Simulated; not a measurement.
# Sn3O4: relaxing cell and atoms and phonons, part 2 of 2

The task, for Sn3O4: 2 runs in a chain (relaxing cell and atoms and phonons).

DFT PBE+D3(BJ), scalar-relativistic, plane waves, PAW.

**3. Phonons**

It takes the final geometry of step 2.

input.yaml reads:

```yaml
crystal:
  lattice:
    - [7.1270032593, 0.0, 0.0072419172]
    - [0.0, 5.8071474475, 0.0]
    - [-0.0062601209, 0.0, 6.0702938085]
  atoms:
    - { symbol: Sn, position: [0.7993988665, 0.5000008112, 0.2500035008] }
    - { symbol: Sn, position: [0.2006011335, 0.5000008112, 0.2499964992] }
    - { symbol: Sn, position: [0.2006011335, 0.4999991888, 0.7499964992] }
    - { symbol: Sn, position: [0.7993988665, 0.4999991888, 0.7500035008] }
    - { symbol: Sn, position: [0.5, 0.0, 0.0] }
    - { symbol: Sn, position: [0.5, 0.0, 0.5] }
    - { symbol: O, position: [0.7207425565, 0.2727251868, 1.0000035872] }
    - { symbol: O, position: [0.2792574435, 0.2727251868, 0.4999964128] }
    - { symbol: O, position: [0.2792574435, 0.7272748132, -3.5872e-06] }
    - { symbol: O, position: [0.7207425565, 0.7272748132, 0.5000035872] }
    - { symbol: O, position: [0.2792606221, 0.2727277964, -1.5676e-06] }
    - { symbol: O, position: [0.7207393779, 0.2727277964, 0.5000015676] }
    - { symbol: O, position: [0.7207393779, 0.7272722036, 1.0000015676] }
    - { symbol: O, position: [0.2792606221, 0.7272722036, 0.4999984324] }
scf:
  occupations: { method: fixed }
output: {}
hamiltonian:
  xc: pbe
  dispersion: d3bj
kpoints:
  mp_grid: { grid: [4, 5, 5] }
phonons:
  method: dfpt
  dielectric: true
  rigid_motions: translations
  raman: true
  eigenvectors: true
```

On the command line:

```bash
> dft run input.yaml --threads 1 --pin off --max-ram 8192MiB --backend cpu --events-out ev --progress --plain --runs-dir out
```

What it wrote:

```text
Warning: the atoms were moved onto the symmetric positions of the space group found under crystal.symmetry.tolerance 1.0e-5 (fractional; no operation is sought that the atoms, as they stand in a round, miss by more than twice it, and no atom is moved by as much as it), and the run uses the moved positions. Before a round's move an operation carried an atom to 2.99e-5 Å from where it should land, the largest such distance. Atom 6 (counting from 0) moved farthest, by 1.49e-5 Å; the longest move in fractions of the cell, of whichever atom, is 0.22 of the tolerance, in 1 round. To run the atoms as typed, lower crystal.symmetry.tolerance until the operations that they miss are no longer found, or set crystal.symmetry.detect: false (a key that needs symmetry detection or time reversal refuses this as the deck is read). The positions used, in the order of the run's atom list: position: [0.7993988665, 0.5, 0.2500035008]; position: [0.2006011335, 0.5, 0.2499964992]; position: [0.2006011335, 0.5, 0.7499964992]; position: [0.7993988665, 0.5, 0.7500035008]; position: [0.5, 0.0, 0.0]; position: [0.5, 0.0, 0.5]; position: [0.7207409672, 0.27272649159999995, 1.0000025774]; position: [0.27925903280000003, 0.27272649159999995, 0.49999742259999996]; position: [0.27925903280000003, 0.7272735084, -2.5773999999653005e-6]; position: [0.7207409672, 0.7272735084, 0.5000025774]; position: [0.27925903280000003, 0.2727264916, -2.5773999999791885e-6]; position: [0.7207409672, 0.2727264916, 0.5000025774]; position: [0.7207409672, 0.7272735083999999, 1.0000025774]; position: [0.27925903280000003, 0.7272735083999999, 0.49999742259999996];
Warning: 8 symmetry operations that the atoms keep within the bar at which the run's group was sought (crystal.symmetry.tolerance 1.0e-5, or twice it) were not taken beside the 8 unitary ones that the detection took (of a slab, those that keep its plane). If the more symmetric cell is meant, write the vectors of crystal.lattice to more decimals, or, with the positions in fractional coordinates, give it by lengths and angles (which lays the cell in the standard orientation, to which the deck's other Cartesian keys then refer), with the lengths that are meant to be equal typed equal, the angles likewise, and each angle that the symmetry fixes typed at its exact value (of a frozen-density pass: in the run whose state it reads). The detection then takes those 8 too, where the atoms keep them as a group. The lattice (crystal.lattice as typed, or as saved on a frozen-density pass laid at its state's geometry) misses each of them by more than the tolerance, the farthest off changing a squared length by the fraction 3.0e-5. The run does not impose them: its cell is that one, or, where this deck is also told that its lattice was moved onto its group, that cell laid onto the operations that were taken. If the cell is strained on purpose, what lies past the tolerance is rightly left out.
Engine: dft, x86_64-unknown-linux-gnu
Pseudopotentials: kind: paw
Pseudopotential: Sn, paw, valence charge 14, recommended cutoff 420 eV (normal), Sn.paw
Pseudopotential: O, paw, valence charge 6, recommended cutoff 420 eV (normal), O.paw
Functional definition: PBE
  parameter kappa = 0.804
  parameter beta = 0.06672455060314922
  exchange = pbe_x(kappa = kappa, mu = beta*pi^2/3)
  correlation = pbe_c(beta = beta)
Crystal: 14 atoms, lattice volume = 251.235 Å³
Basis set: ecut = 420 eV, 4909 PW (Γ), exchange–correlation on 96×80×96 points (8 copies of the dense FFT grid, shifted against one another)
Bands: 80, of which v1, the nominal top of the filled ones, is band 66 counted from 1 (65 counted from 0)
Symmetry: 8 space group operations
k-points: 51 of 100 (irreducible under 1 space group operation, time reversal used)
Non-local potential: Sn, projectors of the file, l = 0: 2, l = 1: 2, l = 2: 2, l = 3: 2
Non-local potential: O, projectors of the file, l = 0: 2, l = 1: 2, l = 2: 1
PAW form: soft (Blöchl's): semilocal exchange-correlation on the pseudo side does not see the compensation charge
PAW one-centre angular grid: Sn, 590 points (default); XC on 64 Gauss nodes
PAW one-centre angular grid: O, 110 points (default); XC on 64 Gauss nodes
Initial density: superposition of atomic densities (neutral atoms: chi_scale 0, normalization atom), corrected by the library's trained network
Initial wavefunctions: pseudopotential atomic-orbital guess
Functional: x = pbe(κ = 0.804, μ = 0.2195149727645171), c = pbe(β = 0.06672455060314922)
SCF iter   1: F=—  HF=-40683.823959 eV  |F-HF|=—  |Δ(HF+E_count)|=         —  Δρ=3.55e-3  dr2=5.24e-2  ethr=1.77e-3  ⟨swp⟩=4.2  Hψ=13811  notcnv=0  defer=586
preconditioner: auto → Resta (q_TF=auto, 2.451 Å⁻¹)  ε∞=3.2  [insulator: Δε(μ)=0.032 eV  Ē_g=18.035 eV  n_scr=64 (ndim 8)  ℏωp=26.9 eV  f_vac=0.161  ε∞_Penn≈3.2]
SCF iter   2: F=—  HF=-40683.819966 eV  |F-HF|=—  |Δ(HF+E_count)|=   3.99e-3  Δρ=1.93e-3  dr2=1.41e-2  ethr=3.97e-5  ⟨swp⟩=2.3  Hψ=6190  notcnv=0  defer=612
SCF iter   3: F=—  HF=-40683.818744 eV  |F-HF|=—  |Δ(HF+E_count)|=   1.22e-3  Δρ=5.41e-4  dr2=8.28e-4  ethr=1.07e-5  ⟨swp⟩=2.8  Hψ=5279  notcnv=0  defer=612
SCF iter   4: F=—  HF=-40683.818814 eV  |F-HF|=—  |Δ(HF+E_count)|=   6.99e-5  Δρ=3.89e-4  dr2=3.71e-4  ethr=6.27e-7  ⟨swp⟩=2.9  Hψ=8289  notcnv=0  defer=612
SCF iter   5: F=—  HF=-40683.818767 eV  |F-HF|=—  |Δ(HF+E_count)|=   4.68e-5  Δρ=7.55e-5  dr2=2.76e-5  ethr=2.81e-7  ⟨swp⟩=2.0  Hψ=5363  notcnv=0  defer=537
SCF iter   6: F=—  HF=-40683.818767 eV  |F-HF|=—  |Δ(HF+E_count)|=   5.26e-7  Δρ=2.41e-5  dr2=3.26e-6  ethr=2.09e-8  ⟨swp⟩=2.0  Hψ=5114  notcnv=0  defer=402
SCF iter   7: F=—  HF=-40683.818766 eV  |F-HF|=—  |Δ(HF+E_count)|=   1.34e-6  Δρ=6.81e-6  dr2=1.76e-7  ethr=2.47e-9  ⟨swp⟩=2.1  Hψ=5650  notcnv=0  defer=382
SCF iter   8: F=—  HF=-40683.818766 eV  |F-HF|=—  |Δ(HF+E_count)|=   1.87e-7  Δρ=1.36e-6  dr2=5.91e-9  ethr=1.33e-10  ⟨swp⟩=2.0  Hψ=5156  notcnv=0  defer=383
SCF iter   9: F=—  HF=-40683.818766 eV  |F-HF|=—  |Δ(HF+E_count)|=   1.14e-8  Δρ=3.49e-7  dr2=3.74e-10  ethr=4.48e-12  ⟨swp⟩=2.1  Hψ=6805  notcnv=0  defer=383
SCF iter  10: F=-40683.818766 eV  HF=-40683.818766 eV  |F-HF|=2.91e-11  |Δ(HF+E_count)|=  5.89e-10  Δρ=7.83e-8  dr2=1.48e-11  ethr=1.00e-12  ⟨swp⟩=15.8  Hψ=27310  notcnv=0
SCF 1 converged in 10 iterations: F = -40683.818766 eV  dr2 = 1.48e-11
NSCF: frozen V_eff on 51 k-points
NSCF: frozen V_eff on 16 k-points
WARN: response: filled and empty bands overlap between k-points by at least 0.187997 eV. The response is that of the bands as a fill by count takes them. With its lowest levels filled, this crystal is a metal, whose carriers screen fields and displacements
DFPT response loops at Γ: preconditioner auto → none (the input reference at scf.mixing.eps_inf says where Resta's filter doesn't serve); β = 0.50; Broyden in place of MSR1
Step failed. What follows is not a result of the run: it is the report of the last solve that finished, which converged after 10 SCF iterations.
Free energy (F): -40683.818766 eV
Harris-Foulkes:  -40683.818766 eV  (|F-HF|=2.91e-11)
Internal energy: -40683.818766 eV  (E = F + TS)
E sigma→0 (E₀):  -40683.818766 eV
Fermi energy:    7.407727 eV
--- Per-component energies (eV) ---
  E_band       = -818.042140
  E_kinetic    = 2522.404545
  E_local      = -10723.726180  (includes V_loc(G=0)·N_el)
  E_nonlocal   = 200.295007
  E_hartree    = 5484.870765
  E_xc         = -2874.127060
  E_vxc        = -1317.248886  (∫ρ·V_xc dr)
  E_paw        = -26116.192273  (= ΣΔE_a)
  E_vpaw       = -2469.527529  (= ΣTr[D̂ρ^β])
  E_aug_tail   = 0.019261  (compensation charges beyond the density's cutoff)
  E_ewald      = -9174.722412
  E_disp       = -2.640420  (pairwise vdW)
  E_smearing   = -0.000000  (= −TS)
  E_closure    = 0.000000  (closes the sum)
  Σ components = -40683.818766   (vs F -40683.818766, Δ=0.00e0)
--- Band table (eV; the first three rows and the last of 51) ---
  k-point 0: bands = ["-14.7515", "-14.7320", "-14.6386", "-14.4840", "-14.3517", "-14.2276", "-14.2063", "-14.1899", "-14.1340", "-14.0959", "-14.0850", "-14.0436", "-14.0204", "-14.0096", "-13.9865", "-13.9782", "-13.9467", "-13.9237", "-13.8437", "-13.8065", "-13.6575", "-13.6434", "-13.5934", "-13.4686", "-13.4641", "-13.4525", "-13.4385", "-13.3418", "-13.3390", "-13.3116", "-11.4738", "-11.1903", "-10.8151", "-10.7257", "-10.5912", "-10.1371", "-9.4015", "-9.0275", "-2.0950", "-1.0451", "-0.0223", "0.0726", "0.2471", "1.4214", "1.7287", "2.1131", "2.4114", "2.4441", "2.5853", "3.5634", "3.8750", "3.9639", "4.0775", "4.1317", "4.2046", "4.5393", "4.9066", "4.9768", "5.1546", "5.2058", "5.2962", "5.5883", "5.6773", "5.8657", "7.0350", "7.0650", "7.5158", "7.7919", "9.9688", "9.9747", "10.1844", "10.8584", "11.4943", "12.9944", "13.1638", "13.3405", "13.6077", "13.8196", "14.1632", "14.3889"]
  k-point 1: bands = ["-14.7024", "-14.6814", "-14.5943", "-14.4323", "-14.3491", "-14.2210", "-14.2168", "-14.2097", "-14.2063", "-14.0879", "-14.0835", "-14.0676", "-14.0613", "-14.0105", "-13.9859", "-13.9821", "-13.9583", "-13.9311", "-13.8813", "-13.8566", "-13.6440", "-13.6111", "-13.5964", "-13.4568", "-13.4525", "-13.4511", "-13.4399", "-13.3543", "-13.3512", "-13.3428", "-11.4192", "-11.1500", "-10.8887", "-10.7754", "-10.4690", "-10.0268", "-9.5112", "-9.1321", "-1.9821", "-0.9858", "-0.0105", "0.1077", "0.2750", "1.4875", "1.6251", "2.3122", "2.5210", "2.5244", "2.6181", "3.4828", "3.5936", "3.7028", "3.9379", "4.1221", "4.2683", "4.7813", "4.8353", "4.9172", "4.9184", "4.9712", "5.3254", "5.5596", "5.6956", "5.8464", "5.9040", "7.4077", "8.2448", "8.7026", "10.1682", "10.1694", "10.3491", "10.9157", "11.6475", "12.8431", "12.9022", "13.3142", "13.6357", "13.8043", "14.3338", "14.3757"]
  k-point 2: bands = ["-14.5666", "-14.5424", "-14.4868", "-14.3838", "-14.3796", "-14.3581", "-14.3061", "-14.2129", "-14.1896", "-14.1292", "-14.0947", "-14.0943", "-14.0396", "-14.0048", "-14.0036", "-13.9920", "-13.9777", "-13.9652", "-13.9558", "-13.9337", "-13.6218", "-13.6055", "-13.5276", "-13.4473", "-13.4442", "-13.4255", "-13.4241", "-13.4216", "-13.3864", "-13.3829", "-11.2696", "-11.0684", "-11.0413", "-10.8990", "-10.1622", "-9.7991", "-9.7451", "-9.4052", "-1.6608", "-1.2190", "0.3035", "0.3161", "0.3289", "1.0576", "1.8502", "2.6517", "2.7072", "2.7301", "2.7473", "3.1700", "3.2395", "3.4180", "3.8348", "3.9933", "4.1652", "4.4369", "4.6111", "4.6533", "4.6991", "4.7807", "5.3964", "5.4859", "5.7406", "5.7980", "6.2752", "7.0131", "9.1204", "9.8657", "10.3928", "10.5445", "11.2040", "11.2373", "12.1603", "12.1708", "12.8244", "12.8479", "13.1208", "13.4623", "13.7082", "13.8464"]
  k-point 50: bands = ["-14.6857", "-14.6832", "-14.6006", "-14.4357", "-14.3548", "-14.2257", "-14.2202", "-14.2045", "-14.1803", "-14.0857", "-14.0822", "-14.0675", "-14.0609", "-14.0101", "-13.9868", "-13.9836", "-13.9603", "-13.9346", "-13.8811", "-13.8578", "-13.6953", "-13.6570", "-13.5935", "-13.4577", "-13.4524", "-13.4503", "-13.4397", "-13.3547", "-13.3510", "-13.3110", "-11.2244", "-10.9921", "-10.8110", "-10.5474", "-10.5453", "-10.4000", "-9.5777", "-9.4565", "-0.6371", "-0.5586", "-0.5361", "-0.0755", "0.7376", "1.0173", "1.9580", "2.0099", "2.1061", "2.3360", "2.7552", "2.9868", "3.4222", "3.6895", "3.8064", "3.8187", "4.1475", "4.5278", "4.5519", "4.6711", "4.8716", "5.0671", "5.1564", "5.2796", "5.8182", "6.2340", "6.6497", "6.9324", "8.4447", "9.4820", "10.3828", "10.5785", "10.7520", "11.5634", "11.7931", "12.1612", "12.5008", "12.5972", "13.2422", "13.4843", "13.5683", "14.4142"]
End of that report.
Error: the field response needs the Berry phase's gradient on the k-mesh, which is undefined here: in spin channel 0, the occupied spaces of the k-point (0.0000, 0.0000, 0.0000) (fractional) and its neighbour (-0.2500, 0.0000, 0.0000) away have decoupled. A denser mesh along that step (kpoints.mp_grid for the run's own mesh) may help, unless the gap nearly closes between the two points
```

Run time: 3.4 min. Hardware: 1 thread of Intel Xeon at 2.30GHz, shared host; peak memory 2.8 GiB.

The run ended with an error.

**4. Summary of results**

This closing draws on all 2 parts.

```
step  volume (Å³/atom)  pressure (GPa)  energy (eV)  gap on the mesh (eV)     time
   2             17.95             0.0   -40683.819                   n/a  6.7 min
```

| quantity | value |
| --- | --- |
| relaxed cell, step 2 (conventional) | a = 3.035 Å, b = 5.807 Å, c = 7.127 Å, α = 90.00°, β = 90.00°, γ = 90.00° |

In words: The values hold for the settings typed; their convergence was not tested in this session.
